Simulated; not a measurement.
# ZnSe: a line through an energy map

How does the energy of ZnSe (P4/nmm, No. 129; 4 atoms in the cell) vary with shift of Se3 along [0 0 1], at volume per atom at fixed shape = 17.92 Å³?

Program: an electronic-structure code. Level of theory: DFT LDA, scalar-relativistic, plane waves, PAW. These are calculated values, not measurements.

4 further runs of the same task are left out: 4 set aside as unsound or not needed.

## Step 1: Starting point

Symmetry: P4/nmm, No. 129, tetragonal system. The conventional cell has a = 3.982 Å, b = 3.982 Å, c = 5.256 Å, α = 90.00°, β = 90.00°, γ = 90.00°. Zn (site symmetry -4m2) has 4 Se at 2.48 Å and 4 Zn at 2.82 Å as nearest neighbours. Se (site symmetry 4mm) has 4 Zn at 2.48 Å as nearest neighbours.

Coordinates:

```
CELL_PARAMETERS angstrom
3.98248 0.00000 0.00000
0.00000 3.98248 0.00000
0.00000 0.00000 5.25614
ATOMIC_POSITIONS crystal
Zn 0.00000 0.00000 0.00000
Zn 0.50000 0.50000 0.00000
Se 0.00000 0.50000 0.27970
Se 0.50000 0.00000 0.72030
```

It goes back to an entry of the Materials Project, which need not be the stable form.

This cell was relaxed beforehand with the same method: volume 20.84 Å³/atom, gap on the mesh 1.56 eV.

## Step 2: What is varied

Atoms count from 1 in the order of the input.

The energy is mapped over a free internal coordinate and the cell.

First coordinate, shift of Se3 along [0 0 1], its symmetry partners moved as symmetry demands (measured in the relaxed cell): 5 values from −0.297 Å. Second coordinate, volume per atom at fixed shape: 5 values from 17.92 to 23.76 Å³.

Nothing else is relaxed (all other coordinates fixed). Energies count from the relaxed crystal. Points are written as (first, second).

## Step 3: Point (−0.297 Å, 17.92 Å³)

File input.yaml:

```yaml
crystal:
  lattice:
    - [3.7872070797, 0.0, 0.0]
    - [0.0, 3.7872070797, 0.0]
    - [0.0, 0.0, 4.9984182235]
  atoms:
    - { symbol: Zn, position: [0.0, 0.0, 0.0] }
    - { symbol: Zn, position: [0.5, 0.5, 0.0] }
    - { symbol: Se, position: [0.0, 0.5, 0.223195275] }
    - { symbol: Se, position: [0.5, 0.0, 0.776804725] }
basis:
  ecutwfc: 520.0
kpoints:
  mp_grid: { grid: [8, 8, 6] }
hamiltonian:
  xc: lda
  pseudopotentials: { kind: paw, paw: { folder: soft_1 } }
scf:
  occupations: { method: gaussian, width: 0.05 }
output:
  forces: true
  stress: true
  eigenvalues: true
```

On the command line:

```bash
$ dft run input.yaml --threads 1 --pin off --max-ram 2048MiB --backend cpu --events-out ev --progress --plain --runs-dir out
```

What it wrote, cut to the lines that bear on the results:

```text
Warning: <dir> the record states the generating functional pbe (its physics header spells it `PBE`), which answers neither for hamiltonian.xc's functional nor for the lda family's — results may be inconsistent (PPs are generated against a specific XC)
[...]
Warning: RAYON_NUM_THREADS=1 ignored (pool sized by the plan → 1); use --threads N
[...]
Pseudopotentials: kind: paw
Pseudopotential: Zn, paw, valence charge 12, recommended cutoff 420 eV (normal), <dir>
Pseudopotential: Se, paw, valence charge 16, recommended cutoff 420 eV (normal), <dir>
Functional definition: SPW92
[...]
Crystal: 4 atoms, lattice volume = 71.692 Å³
Basis set: ecut = 520 eV, 1895 PW (Γ)
Bands: 34, of which v1, the nominal top of the filled ones, is band 28 counted from 1 (27 counted from 0)
Symmetry: 16 space group operations
Space group: P4/nmm (ITA 129), of the structure as read, at distance tolerance 4.2e-5 Å
k-points: 60 of 384
[...]
SCF iter   1: F=—  HF=-17258.839398 eV  |F-HF|=—  |Δ(HF+E_count)|=         —  Δρ=6.17e-2  dr2=2.35e0  ethr=3.10e-3  ⟨swp⟩=6.9  Hψ=10038  notcnv=0
[...]
SCF iter   9: F=-17258.083115 eV  HF=-17258.083115 eV  |F-HF|=2.36e-8  |Δ(HF+E_count)|=   4.81e-7  Δρ=9.59e-6  dr2=4.71e-8  ethr=1.79e-10  ⟨swp⟩=6.6  Hψ=9650  notcnv=0
[...]
SCF converged after 9 iterations
Free energy (F): -17258.083115 eV
[...]
E sigma→0 (E₀):  -17258.083115 eV
Fermi energy:    10.423616 eV
[...]
--- Forces (eV/Å), atoms counted from 1 ---
  atom   1  Zn     0.00000000     0.00000000    -0.00000000
  atom   2  Zn     0.00000000     0.00000000     0.00000000
  atom   3  Se     0.00000000     0.00000000     6.71065301
  atom   4  Se     0.00000000     0.00000000    -6.71065301
[...]
--- Stress (GPa, compression-positive) ---
       43.697075       0.000000       0.000000
        0.000000      43.697075       0.000000
        0.000000       0.000000      32.885189
  P = ⅓ Tr σ = 40.0931 GPa (400.931 kbar)
--- Band table (eV; the first three rows and the last of 60) ---
[...]
```

It took 27 s on 1 thread of Arm Neoverse N1, shared host; peak memory 0.42 GiB.

That is 734 meV/atom from the zero.

## Step 4: Grid point (−0.148 Å, 17.92 Å³)

input.yaml, as its differences from that of step 3:

```diff
@@ -8,4 +8,4 @@
     - { symbol: Zn, position: [0.5, 0.5, 0.0] }
-    - { symbol: Se, position: [0.0, 0.5, 0.223195275] }
-    - { symbol: Se, position: [0.5, 0.0, 0.776804725] }
+    - { symbol: Se, position: [0.0, 0.5, 0.2514479384] }
+    - { symbol: Se, position: [0.5, 0.0, 0.7485520616] }
 basis:
```

On the command line:

```bash
$ dft run input.yaml --threads 1 --pin off --max-ram 2048MiB --backend cpu --events-out ev --progress --plain --runs-dir out
```

What it wrote, cut to the lines that bear on the results:

```text
Warning: <dir> the record states the generating functional pbe (its physics header spells it `PBE`), which answers neither for hamiltonian.xc's functional nor for the lda family's — results may be inconsistent (PPs are generated against a specific XC)
[...]
Warning: RAYON_NUM_THREADS=1 ignored (pool sized by the plan → 1); use --threads N
[...]
[... 4 set-up lines as earlier in the session ...]
[...]
Crystal: 4 atoms, lattice volume = 71.692 Å³
Basis set: ecut = 520 eV, 1895 PW (Γ)
Bands: 34, of which v1, the nominal top of the filled ones, is band 28 counted from 1 (27 counted from 0)
[... 2 set-up lines as earlier in the session ...]
k-points: 60 of 384
[...]
SCF iter   1: F=—  HF=-17260.536153 eV  |F-HF|=—  |Δ(HF+E_count)|=         —  Δρ=6.37e-2  dr2=2.89e0  ethr=3.10e-3  ⟨swp⟩=6.7  Hψ=9493  notcnv=0
[...]
SCF iter   9: F=-17259.643266 eV  HF=-17259.643266 eV  |F-HF|=2.20e-8  |Δ(HF+E_count)|=   6.59e-7  Δρ=1.08e-5  dr2=5.06e-8  ethr=1.79e-10  ⟨swp⟩=6.5  Hψ=9558  notcnv=0
[...]
SCF converged after 9 iterations
Free energy (F): -17259.643266 eV
[...]
E sigma→0 (E₀):  -17259.643266 eV
Fermi energy:    10.649651 eV
[...]
--- Forces (eV/Å), atoms counted from 1 ---
  atom   1  Zn     0.00000000     0.00000000    -0.00000000
  atom   2  Zn     0.00000000     0.00000000     0.00000000
  atom   3  Se     0.00000000     0.00000000     4.31830644
  atom   4  Se     0.00000000     0.00000000    -4.31830644
[...]
--- Stress (GPa, compression-positive) ---
       27.255403       0.000000       0.000000
        0.000000      27.255403       0.000000
        0.000000       0.000000      24.883436
  P = ⅓ Tr σ = 26.4647 GPa (264.647 kbar)
--- Band table (eV; the first three rows and the last of 60) ---
[...]
```

Run time: 26 s. Hardware: 1 thread of Arm Neoverse N1, shared host; peak memory 0.42 GiB.

On the map this point reads 344 meV/atom.

## Step 5: The run at (0.000 Å, 17.92 Å³)

input.yaml, as its differences from that of step 4:

```diff
@@ -8,4 +8,4 @@
     - { symbol: Zn, position: [0.5, 0.5, 0.0] }
-    - { symbol: Se, position: [0.0, 0.5, 0.2514479384] }
-    - { symbol: Se, position: [0.5, 0.0, 0.7485520616] }
+    - { symbol: Se, position: [0.0, 0.5, 0.2797006019] }
+    - { symbol: Se, position: [0.5, 0.0, 0.7202993981] }
 basis:
```

On the command line:

```bash
$ dft run input.yaml --threads 1 --pin off --max-ram 2048MiB --backend cpu --events-out ev --progress --plain --runs-dir out
```

What it wrote, cut to the lines that bear on the results:

```text
Warning: <dir> the record states the generating functional pbe (its physics header spells it `PBE`), which answers neither for hamiltonian.xc's functional nor for the lda family's — results may be inconsistent (PPs are generated against a specific XC)
[...]
Warning: RAYON_NUM_THREADS=1 ignored (pool sized by the plan → 1); use --threads N
[...]
[... 4 set-up lines as earlier in the session ...]
[...]
Crystal: 4 atoms, lattice volume = 71.692 Å³
Basis set: ecut = 520 eV, 1895 PW (Γ)
Bands: 34, of which v1, the nominal top of the filled ones, is band 28 counted from 1 (27 counted from 0)
[... 2 set-up lines as earlier in the session ...]
k-points: 60 of 384
[...]
SCF iter   1: F=—  HF=-17261.630120 eV  |F-HF|=—  |Δ(HF+E_count)|=         —  Δρ=6.66e-2  dr2=3.74e0  ethr=3.10e-3  ⟨swp⟩=6.7  Hψ=9244  notcnv=0
[...]
SCF iter   9: F=-17260.522479 eV  HF=-17260.522479 eV  |F-HF|=2.60e-8  |Δ(HF+E_count)|=   4.61e-7  Δρ=8.22e-6  dr2=3.20e-8  ethr=1.79e-10  ⟨swp⟩=10.6  Hψ=10038  notcnv=0
[...]
SCF converged after 9 iterations
Free energy (F): -17260.522479 eV
[...]
E sigma→0 (E₀):  -17260.522479 eV
Fermi energy:    10.717834 eV
[...]
--- Forces (eV/Å), atoms counted from 1 ---
  atom   1  Zn     0.00000000     0.00000000     0.00000000
  atom   2  Zn     0.00000000     0.00000000     0.00000000
  atom   3  Se     0.00000000     0.00000000     1.93087618
  atom   4  Se     0.00000000     0.00000000    -1.93087618
[...]
--- Stress (GPa, compression-positive) ---
       15.994626       0.000000       0.000000
        0.000000      15.994626       0.000000
        0.000000       0.000000      14.826188
  P = ⅓ Tr σ = 15.6051 GPa (156.051 kbar)
--- Band table (eV; the first three rows and the last of 60) ---
[...]
```

Wall time 26 s (1 thread of Arm Neoverse N1, shared host); peak memory 0.42 GiB.

That is 124 meV/atom from the zero.

## Step 6: Grid point (0.148 Å, 17.92 Å³)

input.yaml, as its differences from that of step 5:

```diff
@@ -8,4 +8,4 @@
     - { symbol: Zn, position: [0.5, 0.5, 0.0] }
-    - { symbol: Se, position: [0.0, 0.5, 0.2797006019] }
-    - { symbol: Se, position: [0.5, 0.0, 0.7202993981] }
+    - { symbol: Se, position: [0.0, 0.5, 0.3079532654] }
+    - { symbol: Se, position: [0.5, 0.0, 0.6920467346] }
 basis:
```

On the command line:

```bash
$ dft run input.yaml --threads 1 --pin off --max-ram 2048MiB --backend cpu --events-out ev --progress --plain --runs-dir out
```

What it wrote, cut to the lines that bear on the results:

```text
Warning: <dir> the record states the generating functional pbe (its physics header spells it `PBE`), which answers neither for hamiltonian.xc's functional nor for the lda family's — results may be inconsistent (PPs are generated against a specific XC)
[...]
Warning: RAYON_NUM_THREADS=1 ignored (pool sized by the plan → 1); use --threads N
[...]
[... 4 set-up lines as earlier in the session ...]
[...]
Crystal: 4 atoms, lattice volume = 71.692 Å³
Basis set: ecut = 520 eV, 1895 PW (Γ)
Bands: 34, of which v1, the nominal top of the filled ones, is band 28 counted from 1 (27 counted from 0)
[... 2 set-up lines as earlier in the session ...]
k-points: 60 of 384
[...]
SCF iter   1: F=—  HF=-17262.148650 eV  |F-HF|=—  |Δ(HF+E_count)|=         —  Δρ=7.03e-2  dr2=4.96e0  ethr=3.10e-3  ⟨swp⟩=6.6  Hψ=9087  notcnv=0
[...]
SCF iter   9: F=-17260.758836 eV  HF=-17260.758836 eV  |F-HF|=3.85e-8  |Δ(HF+E_count)|=   4.25e-7  Δρ=1.00e-5  dr2=4.11e-8  ethr=1.79e-10  ⟨swp⟩=10.4  Hψ=10157  notcnv=0
[...]
SCF converged after 9 iterations
Free energy (F): -17260.758836 eV
[...]
E sigma→0 (E₀):  -17260.758836 eV
Fermi energy:    10.810521 eV
[...]
--- Forces (eV/Å), atoms counted from 1 ---
  atom   1  Zn     0.00000000     0.00000000     0.00000000
  atom   2  Zn     0.00000000     0.00000000    -0.00000000
  atom   3  Se     0.00000000     0.00000000    -0.19777540
  atom   4  Se     0.00000000     0.00000000     0.19777540
[...]
--- Stress (GPa, compression-positive) ---
        9.069251       0.000000       0.000000
        0.000000       9.069251       0.000000
        0.000000       0.000000       4.716195
  P = ⅓ Tr σ = 7.6182 GPa (76.182 kbar)
--- Band table (eV; the first three rows and the last of 60) ---
[...]
```

It took 25 s on 1 thread of Arm Neoverse N1, shared host; peak memory 0.42 GiB.

Energy on the map's scale: 65 meV/atom.

## Step 7: The run at (0.297 Å, 17.92 Å³)

input.yaml, as its differences from that of step 6:

```diff
@@ -8,4 +8,4 @@
     - { symbol: Zn, position: [0.5, 0.5, 0.0] }
-    - { symbol: Se, position: [0.0, 0.5, 0.3079532654] }
-    - { symbol: Se, position: [0.5, 0.0, 0.6920467346] }
+    - { symbol: Se, position: [0.0, 0.5, 0.3362059288] }
+    - { symbol: Se, position: [0.5, 0.0, 0.6637940712] }
 basis:
```

On the command line:

```bash
$ dft run input.yaml --threads 1 --pin off --max-ram 2048MiB --backend cpu --events-out ev --progress --plain --runs-dir out
```

What it wrote, cut to the lines that bear on the results:

```text
Warning: <dir> the record states the generating functional pbe (its physics header spells it `PBE`), which answers neither for hamiltonian.xc's functional nor for the lda family's — results may be inconsistent (PPs are generated against a specific XC)
[...]
Warning: RAYON_NUM_THREADS=1 ignored (pool sized by the plan → 1); use --threads N
[...]
[... 4 set-up lines as earlier in the session ...]
[...]
Crystal: 4 atoms, lattice volume = 71.692 Å³
Basis set: ecut = 520 eV, 1895 PW (Γ)
Bands: 34, of which v1, the nominal top of the filled ones, is band 28 counted from 1 (27 counted from 0)
[... 2 set-up lines as earlier in the session ...]
k-points: 60 of 384
[...]
SCF iter   1: F=—  HF=-17262.165683 eV  |F-HF|=—  |Δ(HF+E_count)|=         —  Δρ=7.44e-2  dr2=6.52e0  ethr=3.10e-3  ⟨swp⟩=6.6  Hψ=9073  notcnv=0
[...]
SCF iter  10: F=-17260.450196 eV  HF=-17260.450196 eV  |F-HF|=1.50e-9  |Δ(HF+E_count)|=   2.14e-8  Δρ=1.70e-6  dr2=2.25e-9  ethr=8.40e-11  ⟨swp⟩=4.1  Hψ=7311  notcnv=0
[...]
SCF converged after 10 iterations
Free energy (F): -17260.450196 eV
[...]
E sigma→0 (E₀):  -17260.450196 eV
Fermi energy:    10.801782 eV
[...]
--- Forces (eV/Å), atoms counted from 1 ---
  atom   1  Zn     0.00000000     0.00000000     0.00000000
  atom   2  Zn     0.00000000     0.00000000     0.00000000
  atom   3  Se     0.00000000     0.00000000    -1.90955942
  atom   4  Se     0.00000000     0.00000000     1.90955942
[...]
--- Stress (GPa, compression-positive) ---
        5.539048       0.000000       0.000000
        0.000000       5.539048       0.000000
        0.000000       0.000000      -3.910201
  P = ⅓ Tr σ = 2.3893 GPa (23.893 kbar)
--- Band table (eV; the first three rows and the last of 60) ---
[...]
```

Run time: 30 s. Hardware: 1 thread of Arm Neoverse N1, shared host; peak memory 0.43 GiB.

On the map this point reads 142 meV/atom.

## Step 8: What came out

| shift of Se3 along [0 0 1], its symmetry partners moved as symmetry demands (measured in the relaxed cell) (Å) | step | energy (meV/atom) | slope (meV/atom per Å) | pressure (GPa) | band gap on the k-mesh (eV) | largest force on an atom (eV/Å) |
| --- | --- | --- | --- | --- | --- | --- |
| −0.297 | 3 | 734 | −3191 | 40.1 | 0.84 | 6.7 |
| −0.148 | 4 | 344 | −2053 | 26.5 | 1.10 | 4.3 |
| 0.000 | 5 | 124 | −918 | 15.6 | 1.61 | 1.9 |
| 0.148 | 6 | 65 | 94 | 7.6 | 1.28 | 0.2 |
| 0.297 | 7 | 142 | 908 | 2.4 | 0.55 | 1.9 |

Energies count from the relaxed crystal. Slopes come from the forces (and the stress, where the cell changes), not from differences of energies.

**Reading.** Along the line the energy is lowest at 0.148 Å, 65 meV/atom from the zero. A fit to energies and slopes at the lowest point and its two neighbours puts the minimum at 0.1336 Å, with a curvature of about 6300 meV/atom per Å². The highest point computed, at −0.297 Å, lies 669 meV/atom above the lowest. This is one cut through a surface in two coordinates; the map's lowest point lies off it.

The gaps are Kohn-Sham values of a semilocal functional, not quasiparticle or optical gaps. Such gaps usually fall short of the measured ones.
